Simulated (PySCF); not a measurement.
# C4H12OSi: NMR shifts at several levels of theory

How much do the NMR shifts of C4H12OSi (`CO[Si](C)(C)C`) depend on the level of theory, and what does each level cost?

The runs use PySCF 2.14.0, with density-fitted response routines of our own; the level of theory stands in each step. All values are computed, except where a source is named. Atoms are numbered from 0 throughout.

**Measured values to compare with.**

From T. M. Alam, M. Henry, Phys. Chem. Chem. Phys. (a906445a), supplement: 29Si shift of Si2 in neat against TMS (internal) (neat liquid) 17.32 ppm.

The runs below are set against these values where they give the same quantity.

### Step 1. The starting structure

18 atoms, charge 0, multiplicity 1; geometry from: GFN2-xTB.

Bonds of the start (Å): C0–O1 1.40, O1–Si2 1.64, Si2–C3 1.91, Si2–C4 1.90, Si2–C5 1.91, C0–H6 1.09, C0–H7 1.09, C0–H8 1.09, C3–H9 1.09, C3–H10 1.09, C3–H11 1.09, C4–H12 1.08, C4–H13 1.08, C4–H14 1.08, C5–H15 1.09, C5–H16 1.09, C5–H17 1.08.

### Step 2. Geometry optimisation at PBE0-D3(BJ)/def2-SVP

What the job is given:

```
{"job": {"xc": "PBE0", "basis": "def2-SVP", "d3": "d3bj", "grid": 1, "kind": "geom"}, "charge": 0, "multiplicity": 1}
C      2.359100    -0.263420     0.489660
O      1.036760    -0.292690     0.936410
Si    -0.340630     0.007800     0.102620
C     -0.457910     1.831210    -0.460110
C     -1.654780    -0.458600     1.386540
C     -0.457090    -1.079680    -1.463730
H      2.660900     0.753910     0.228730
H      2.490450    -0.902710    -0.386480
H      2.993820    -0.629800     1.297480
H     -1.443790     2.070230    -0.846500
H      0.257710     2.047320    -1.249900
H     -0.255290     2.515210     0.359420
H     -1.603160     0.185750     2.257000
H     -2.651090    -0.373840     0.967850
H     -1.523120    -1.479970     1.727950
H      0.444070    -0.994190    -2.065370
H     -0.580620    -2.128380    -1.210600
H     -1.292860    -0.795530    -2.094260
```

What it wrote:

```text
step   0  E = -523.77317841  max force = 0.026343
step   1  E = -523.77754837  max force = 0.010391
step   2  E = -523.77785632  max force = 0.002283
step   3  E = -523.77801518  max force = 0.002337
step   4  E = -523.77807493  max force = 0.002758
step   5  E = -523.77813968  max force = 0.001399
step   6  E = -523.77817547  max force = 0.001176
step   7  E = -523.77821349  max force = 0.001502
step   8  E = -523.77823563  max force = 0.001534
step   9  E = -523.77824758  max force = 0.000620
step  10  E = -523.77825438  max force = 0.000420
optimisation converged
```

Run time: 72 s. Hardware: 1 thread, shared host.

Relaxation path:

| step | energy from step 0 (eV) | largest force component (eV/Å) |
| --- | --- | --- |
| 0 | 0.0000 | 1.3546 |
| 1 | -0.1189 | 0.5343 |
| 2 | -0.1273 | 0.1174 |
| 3 | -0.1316 | 0.1202 |
| 4 | -0.1332 | 0.1418 |
| 5 | -0.1350 | 0.0719 |
| 6 | -0.1360 | 0.0605 |
| 7 | -0.1370 | 0.0772 |
| 8 | -0.1376 | 0.0789 |
| 9 | -0.1379 | 0.0319 |
| 10 | -0.1381 | 0.0216 |

Distances of close pairs at the start and the end, largest changes first:

| bond | before (Å) | after (Å) | change (Å) |
| --- | --- | --- | --- |
| O1–Si2 | 1.638 | 1.678 | +0.040 |
| Si2–C3 | 1.912 | 1.878 | -0.034 |
| Si2–C5 | 1.910 | 1.878 | -0.033 |
| Si2–C4 | 1.896 | 1.867 | -0.029 |
| C4–H13 | 1.084 | 1.101 | +0.017 |
| C5–H17 | 1.085 | 1.102 | +0.017 |
| C4–H12 | 1.084 | 1.101 | +0.017 |
| C3–H9 | 1.086 | 1.102 | +0.016 |

The next job starts from the end point, and lists it.

| at the end point | value |
| --- | --- |
| point group (found at 0.08 Å tolerance) | C1 |
| rotational constants (GHz, main isotopes) | 3.072, 2.020, 2.013 |
| dipole moment (D) | 1.09 |

### Step 3. NMR shieldings: PBE0/cc-pVDZ

What the job is given:

```
{"job": {"kind": "nmr", "xc": "PBE0", "basis": "cc-pVDZ", "pop": true}, "charge": 0, "multiplicity": 1}
C      2.342803    -0.211837     0.469991
O      1.048871    -0.407344     0.948693
Si    -0.356222    -0.042912     0.107201
C     -0.342014     1.763788    -0.404885
C     -1.741184    -0.396934     1.307738
C     -0.482227    -1.134225    -1.415515
H      2.559300     0.853242     0.259914
H      2.543106    -0.782247    -0.457624
H      3.064185    -0.552810     1.229795
H     -1.291056     2.035659    -0.894559
H      0.469903     1.980026    -1.117427
H     -0.211798     2.422114     0.468481
H     -1.657158     0.243945     2.198970
H     -2.725461    -0.218208     0.847282
H     -1.704043    -1.445450     1.641604
H      0.353637    -0.958176    -2.111331
H     -0.471557    -2.199597    -1.136553
H     -1.416614    -0.936415    -1.965065
```

Method: GIAO PBE0/cc-pVDZ NMR shielding, non-relativistic, gas phase.

What it wrote:

```text
coarse grid: 14496 points
cycle   1  E = -523.8940503922  dE =  3.333e-01  |g| = 7.477e-01  |ddm| = 7.251e+00
cycle   2  E = -523.7903710697  dE =  1.037e-01  |g| = 1.045e+00  |ddm| = 2.655e+00
cycle   3  E = -524.0127686953  dE = -2.224e-01  |g| = 1.397e-01  |ddm| = 1.509e+00
cycle   4  E = -524.0168449554  dE = -4.076e-03  |g| = 2.710e-02  |ddm| = 2.362e-01
cycle   5  E = -524.0170279719  dE = -1.830e-04  |g| = 3.534e-03  |ddm| = 4.972e-02
cycle   6  E = -524.0170307805  dE = -2.809e-06  |g| = 1.090e-03  |ddm| = 1.013e-02
final grid: 132432 points
cycle   7  E = -524.0269908513  dE = -1.587e-05  |g| = 1.019e-02  |ddm| = 5.415e-02
cycle   8  E = -524.0269763678  dE =  1.448e-05  |g| = 1.328e-02  |ddm| = 3.558e-02
cycle   9  E = -524.0270149877  dE = -3.862e-05  |g| = 1.642e-03  |ddm| = 1.950e-02
cycle  10  E = -524.0270155532  dE = -5.655e-07  |g| = 5.848e-05  |ddm| = 2.394e-03
cycle  11  E = -524.0270155540  dE = -8.071e-10  |g| = 2.809e-05  |ddm| = 1.757e-04
converged SCF energy = -524.0270155540

GIAO shielding tensors (ppm)
atom      isotropic    diamagn.    paramagn.     s11        s22        s33       span
  0 C      148.191     242.585     -94.393    123.282    126.133    195.159     71.877
  1 O      323.850     391.673     -67.823    273.291    347.601    350.657     77.366
  2 Si     400.403     887.926    -487.523    377.917    392.089    431.203     53.286
  3 C      198.512     248.059     -49.547    191.710    197.737    206.089     14.379
  4 C      196.700     246.580     -49.879    189.435    197.725    202.941     13.505
  5 C      198.680     247.985     -49.306    190.978    198.096    206.964     15.986
  6 H       27.942      30.593      -2.652     23.327     26.287     34.212     10.885
  7 H       27.931      30.633      -2.701     23.349     26.171     34.274     10.925
  8 H       27.741      28.277      -0.536     23.394     25.291     34.539     11.144
  9 H       31.546      30.770       0.776     27.953     28.951     37.735      9.782
 10 H       30.962      31.675      -0.713     27.115     28.988     36.783      9.668
 11 H       31.300      30.862       0.438     27.670     28.240     37.989     10.319
 12 H       31.101      30.039       1.063     27.178     28.605     37.521     10.342
 13 H       31.540      29.888       1.652     27.772     28.884     37.965     10.192
 14 H       31.079      29.988       1.091     27.196     28.562     37.478     10.282
 15 H       30.946      31.589      -0.643     26.970     29.049     36.821      9.851
 16 H       31.342      30.729       0.613     27.614     28.360     38.053     10.439
 17 H       31.577      30.732       0.845     27.906     29.013     37.810      9.904
```

It took 14 s on 1 thread, shared host.

The references, computed at this level on geometries of the same kind, shield at (ppm): 1H TMS 31.29, 13C TMS 196.8, 29Si TMS 418.6, 17O H2O 343.3. Their shielding less the atom's gives the shift. The references are single molecules in the gas phase, so shifts against H2O, NH3, PH3, H3PO4 or CFCl3 are not on the usual liquid scales and can be off by tens of ppm. Atoms listed in one row are averaged.

| atoms | environment | σ (ppm) | δ (ppm) | measured |
| --- | --- | --- | --- | --- |
| C0 | methyl carbon bonded to O | 148.2 | 48.6 | – |
| C3, C4, C5 | methyl carbon bonded to Si | 198.0 | -1.2 | – |
| H6, H7, H8 | hydrogen on a methyl carbon bonded to O | 27.87 | 3.42 | – |
| H9, H10, H11, H12, H13 and 4 more | hydrogen on a methyl carbon bonded to Si | 31.27 | 0.02 | – |
| O1 | oxygen bonded to C, Si | 323.8 | 19.5 | – |
| Si2 | silicon bonded to 3 C, O | 400.4 | 18.2 | 17.3 |

Sources of the measured values: liquid, neat; T. M. Alam, M. Henry, Phys. Chem. Chem. Phys. (a906445a), supplement, against TMS (internal).

Charges from the same density, by scheme (e):

| atoms | Mulliken | IAO | Hirshfeld | ESP fit |
| --- | --- | --- | --- | --- |
| C0 | 0.08 | -0.19 | -0.04 | -0.09 |
| O1 | -0.43 | -0.62 | -0.23 | -0.45 |
| Si2 | 0.52 | 1.27 | 0.44 | 0.99 |
| C3, C4, C5 | -0.27 | -0.73 | -0.21 | -0.66 |

Mayer bond orders: C0–O1 1.05, O1–Si2 1.10, Si2–C3 1.03, Si2–C4 1.06, Si2–C5 1.03.

### Step 4. Nuclear shieldings: PBE0/aug-cc-pVDZ

The job, as its differences from that of step 3:

```diff
@@ -1,2 +1,2 @@
-{"job": {"kind": "nmr", "xc": "PBE0", "basis": "cc-pVDZ", "pop": true}, "charge": 0, "multiplicity": 1}
+{"job": {"kind": "nmr", "xc": "PBE0", "basis": "aug-cc-pVDZ", "pop": true}, "charge": 0, "multiplicity": 1}
 C      2.342803    -0.211837     0.469991
```

With the program's defaults for keys left out, this is: GIAO PBE0/aug-cc-pVDZ NMR shielding, non-relativistic, gas phase.

What it wrote:

```text
coarse grid: 14496 points
cycle   1  E = -523.9123527285  dE =  3.175e-01  |g| = 7.554e-01  |ddm| = 9.482e+00
cycle   2  E = -523.7837466270  dE =  1.286e-01  |g| = 1.101e+00  |ddm| = 2.786e+00
cycle   3  E = -524.0327472776  dE = -2.490e-01  |g| = 1.550e-01  |ddm| = 1.632e+00
cycle   4  E = -524.0377438396  dE = -4.997e-03  |g| = 2.957e-02  |ddm| = 3.120e-01
cycle   5  E = -524.0379602055  dE = -2.164e-04  |g| = 5.036e-03  |ddm| = 6.518e-02
cycle   6  E = -524.0379665596  dE = -6.354e-06  |g| = 1.358e-03  |ddm| = 1.558e-02
final grid: 132432 points
cycle   7  E = -524.0479784910  dE = -2.532e-05  |g| = 1.028e-02  |ddm| = 1.794e-01
cycle   8  E = -524.0479628395  dE =  1.565e-05  |g| = 1.358e-02  |ddm| = 4.299e-02
cycle   9  E = -524.0480029235  dE = -4.008e-05  |g| = 1.746e-03  |ddm| = 2.244e-02
cycle  10  E = -524.0480035688  dE = -6.453e-07  |g| = 8.187e-05  |ddm| = 2.682e-03
cycle  11  E = -524.0480035703  dE = -1.528e-09  |g| = 3.879e-05  |ddm| = 3.892e-04
cycle  12  E = -524.0480035707  dE = -4.147e-10  |g| = 9.772e-06  |ddm| = 1.192e-04
converged SCF energy = -524.0480035707

GIAO shielding tensors (ppm)
atom      isotropic    diamagn.    paramagn.     s11        s22        s33       span
  0 C      146.724     190.575     -43.851    121.187    122.973    196.013     74.827
  1 O      321.733     386.381     -64.648    275.088    342.763    347.348     72.260
  2 Si     390.560     851.245    -460.686    365.826    380.469    425.384     59.559
  3 C      197.410     175.593      21.817    190.684    196.399    205.148     14.464
  4 C      195.351     177.785      17.566    187.920    196.083    202.049     14.130
  5 C      197.616     175.480      22.136    190.203    196.691    205.952     15.749
  6 H       27.894      24.058       3.837     23.391     26.176     34.115     10.724
  7 H       27.904      24.023       3.881     23.437     26.075     34.200     10.764
  8 H       27.766      29.767      -2.002     23.480     25.415     34.402     10.922
  9 H       31.512      23.061       8.451     27.909     28.955     37.672      9.762
 10 H       30.936      23.414       7.521     27.124     29.044     36.639      9.516
 11 H       31.338      23.379       7.959     27.726     28.396     37.891     10.165
 12 H       31.195      24.043       7.152     27.337     28.805     37.442     10.104
 13 H       31.578      25.278       6.301     27.810     28.959     37.967     10.158
 14 H       31.176      23.820       7.356     27.350     28.767     37.410     10.060
 15 H       30.941      23.218       7.723     27.006     29.136     36.681      9.675
 16 H       31.369      23.456       7.912     27.669     28.503     37.934     10.266
 17 H       31.548      22.878       8.669     27.884     28.996     37.762      9.878
```

Wall time 32 s (1 thread, shared host).

Key values: δ C0 48.4, C3 -1.7, O1 14.2, Si2 26.2, H6 3.54, H9 0.11 ppm (means over like atoms).

### Step 5. Nuclear shieldings: PBE0/pcSseg-0

The job, as its differences from that of step 4:

```diff
@@ -1,2 +1,2 @@
-{"job": {"kind": "nmr", "xc": "PBE0", "basis": "aug-cc-pVDZ", "pop": true}, "charge": 0, "multiplicity": 1}
+{"job": {"kind": "nmr", "xc": "PBE0", "basis": "pcSseg-0", "pop": true}, "charge": 0, "multiplicity": 1}
 C      2.342803    -0.211837     0.469991
```

Level: GIAO PBE0/pcSseg-0 NMR shielding, non-relativistic, gas phase.

What it wrote:

```text
coarse grid: 14496 points
cycle   1  E = -523.0616396002  dE =  2.191e-01  |g| = 6.902e-01  |ddm| = 3.953e+00
cycle   2  E = -522.9793473934  dE =  8.229e-02  |g| = 9.618e-01  |ddm| = 2.419e+00
cycle   3  E = -523.1577046596  dE = -1.784e-01  |g| = 1.113e-01  |ddm| = 1.607e+00
cycle   4  E = -523.1602569772  dE = -2.552e-03  |g| = 2.387e-02  |ddm| = 1.491e-01
cycle   5  E = -523.1603944640  dE = -1.375e-04  |g| = 2.154e-03  |ddm| = 2.573e-02
cycle   6  E = -523.1603956074  dE = -1.143e-06  |g| = 5.964e-04  |ddm| = 4.074e-03
final grid: 132432 points
cycle   7  E = -523.1557106935  dE = -1.798e-05  |g| = 6.049e-03  |ddm| = 2.183e-02
cycle   8  E = -523.1557073286  dE =  3.365e-06  |g| = 7.358e-03  |ddm| = 1.293e-02
cycle   9  E = -523.1557194406  dE = -1.211e-05  |g| = 8.481e-04  |ddm| = 7.588e-03
cycle  10  E = -523.1557195780  dE = -1.374e-07  |g| = 5.332e-05  |ddm| = 1.178e-03
cycle  11  E = -523.1557195786  dE = -6.587e-10  |g| = 2.436e-05  |ddm| = 1.278e-04
converged SCF energy = -523.1557195786

GIAO shielding tensors (ppm)
atom      isotropic    diamagn.    paramagn.     s11        s22        s33       span
  0 C      139.902     242.645    -102.742    112.976    117.355    189.376     76.400
  1 O      345.669     404.174     -58.506    271.613    370.743    394.649    123.036
  2 Si     319.854     876.893    -557.039    294.168    306.414    358.979     64.810
  3 C      196.033     262.885     -66.852    188.541    194.945    204.613     16.072
  4 C      192.583     262.148     -69.565    184.796    193.392    199.560     14.764
  5 C      196.151     262.977     -66.827    187.722    195.183    205.547     17.824
  6 H       29.289      28.652       0.637     24.358     27.577     35.931     11.574
  7 H       29.301      28.666       0.635     24.363     27.537     36.004     11.641
  8 H       28.643      27.571       1.072     23.593     26.106     36.230     12.636
  9 H       32.986      32.380       0.606     28.944     30.374     39.640     10.695
 10 H       32.627      32.622       0.005     28.352     30.816     38.712     10.360
 11 H       32.897      32.342       0.555     28.830     29.760     40.102     11.272
 12 H       32.541      32.095       0.446     28.182     30.107     39.333     11.151
 13 H       33.041      32.137       0.904     28.881     30.396     39.845     10.964
 14 H       32.508      32.071       0.437     28.206     30.045     39.274     11.068
 15 H       32.615      32.605       0.010     28.232     30.865     38.749     10.516
 16 H       32.928      32.352       0.576     28.799     29.851     40.135     11.336
 17 H       33.017      32.392       0.625     28.896     30.447     39.707     10.811
```

Wall time 5.8 s (1 thread, shared host).

This run: δ C0 53.6, C3 -1.4, O1 -7.8, Si2 28.7, H6 3.75, H9 0.04 ppm (means over like atoms).

### Step 6. Comparing the runs: NMR shifts

Shifts (ppm), means over like atoms, with basis size and wall time (the measured row can stand on another reference than the computed rows):

| run | C0 | C3 | H6 | H9 | O1 | Si2 | functions | time |
| --- | --- | --- | --- | --- | --- | --- | --- | --- |
| PBE0/cc-pVDZ | 48.6 | -1.2 | 3.42 | 0.02 | 19.5 | 18.2 | 148 | 14 s |
| PBE0/aug-cc-pVDZ | 48.4 | -1.7 | 3.54 | 0.11 | 14.2 | 26.2 | 250 | 32 s |
| PBE0/pcSseg-0 | 53.6 | -1.4 | 3.75 | 0.04 | -7.8 | 28.7 | 82 | 5.8 s |
| measured | – | – | – | – | – | 17.3 | – | – |

Measured: liquid, neat; T. M. Alam, M. Henry, Phys. Chem. Chem. Phys. (a906445a), supplement.

### Step 7. Results

| quantity | value |
| --- | --- |
| point group | C1 |
| rotational constants (main isotopes) | 3.07, 2.02, 2.01 GHz |
| 13C shifts against TMS (PBE0/cc-pVDZ, means over atoms taken as alike) | 48.6, -1.2 ppm |
| 1H shifts against TMS (PBE0/cc-pVDZ, means over atoms taken as alike) | 3.42, 0.02 ppm |
| 17O shifts against H2O (PBE0/cc-pVDZ) | 19.5 ppm |
| 29Si shifts against TMS (PBE0/cc-pVDZ) | 18.2 ppm |
| measured, and computed on the same scale | Si2 δ 17.3, 18.2 ppm |
| range of the shift of O1 | -7.8 to 19.5 ppm |

Single values in the summary come from the first run of each kind that ended normally (PBE0/cc-pVDZ), which need not be the best level. Over 10 steps the energy fell by 0.138 eV; of the close pairs, O1–Si2 changed most, 1.638 to 1.678 Å. No frequency check was run at this level, so the end point may be a saddle. At PBE0/cc-pVDZ: The widest tensor belongs to O1: span 77 ppm, with a paramagnetic part of -68 ppm. The one measured 29Si shift is missed by +0.9 ppm (computed less measured, unscaled). Vibration, temperature and solvent are missing from the calculation, and it holds one conformer, so part of the miss against the measured shifts is not the functional's. Across the 3 runs the shift of O1 moves most, between -7.8 (PBE0/pcSseg-0) and 19.5 ppm (PBE0/cc-pVDZ). For the one measured 29Si shift, PBE0/cc-pVDZ misses least (0.89 ppm, 14 s) and PBE0/pcSseg-0 most (11.35 ppm, 5.8 s). One molecule ranks no method: errors cancel, and vibration and temperature are missing from all runs.
